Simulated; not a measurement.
# ScIr: convergence with k mesh

The system is ScIr.

```
Ir Sc
1.0
     3.20600    0.00000    0.00000
     0.00000    3.20600    0.00000
     0.00000    0.00000    3.20600
Ir Sc
1 1
Cartesian
  0.0164 0.0507 -0.0294
  1.6069 1.5984 1.6576
```

The cell isn't the ideal one: atoms moved at random, drawn with an rms of 0.05 Å.

* Program: an electronic-structure code
* Task: convergence study
* Functional: r2SCAN
* Potentials or basis: PseudoDojo standard (PBE files)
* Cutoff: 1061 eV
* Density cutoff: 4245 eV
* k mesh: 3 × 3 × 3
* Occupations: cold, width 0.05 eV
* Spin: no spin polarisation

These are the settings of the first run; the series varies k mesh, with any setting tied to it.

Hardware: 2 threads of Intel(R) Xeon(R) Processor @ 2.50GHz (Skylake/Cascade Lake) (shared host).

The values tried are 3 × 3 × 3, 4 × 4 × 4, 5 × 5 × 5, 6 × 6 × 6, 7 × 7 × 7, 9 × 9 × 9, 11 × 11 × 11, 14 × 14 × 14, loosest first. From which on does the pressure stay within 0.1 GPa of the tightest run that finished?

From 9 × 9 × 9 on.

| k mesh | energy less the tightest run, at zero smearing (meV/atom) | pressure (GPa) | largest force (eV/Å) | gap on the mesh (eV) | SCF cycles | CPU time (s) | peak memory (GiB) |
| --- | --- | --- | --- | --- | --- | --- | --- |
| 3 × 3 × 3 | -330.44 | -1.85 | 0.486 | 2.382 | 9 | 17 | 0.45 |
| 4 × 4 × 4 | 229.99 | 2.43 | 0.684 | 0.000 | 13 | 36 | 0.5 |
| 5 × 5 × 5 | -104.02 | 0.17 | 0.604 | 1.825 | 10 | 48 | 0.53 |
| 6 × 6 × 6 | 71.04 | 1.25 | 0.665 | 0.000 | 9 | 72 | 0.58 |
| 7 × 7 × 7 | -45.64 | 0.68 | 0.622 | 1.039 | 9 | 110 | 0.67 |
| 9 × 9 × 9 | -24.57 | 0.83 | 0.627 | 0.577 | 9 | 240 | 0.93 |
| 11 × 11 × 11 | -15.20 | 0.89 | 0.630 | 0.298 | 9 | 440 | 1.3 |
| 14 × 14 × 14 | 0.00 | 0.82 | 0.642 | 0.000 | 9 | 790 | 2.3 |

Not settled before the last step: the energy (to 1 meV/atom), the largest force (to 0.005 eV/Å), the gap on the mesh (to 0.01 eV). Meshes of other sizes hit other points, so gaps and Fermi surfaces needn't settle smoothly. The tightest run that finished is the yardstick and may itself not be fully converged.

Caveat, for the tightest run too: the meta-GGA runs on potentials made for a GGA; the potentials were made for another functional, which shifts forces and pressure. The run has no spin-orbit coupling, so splittings on Ir are missing.
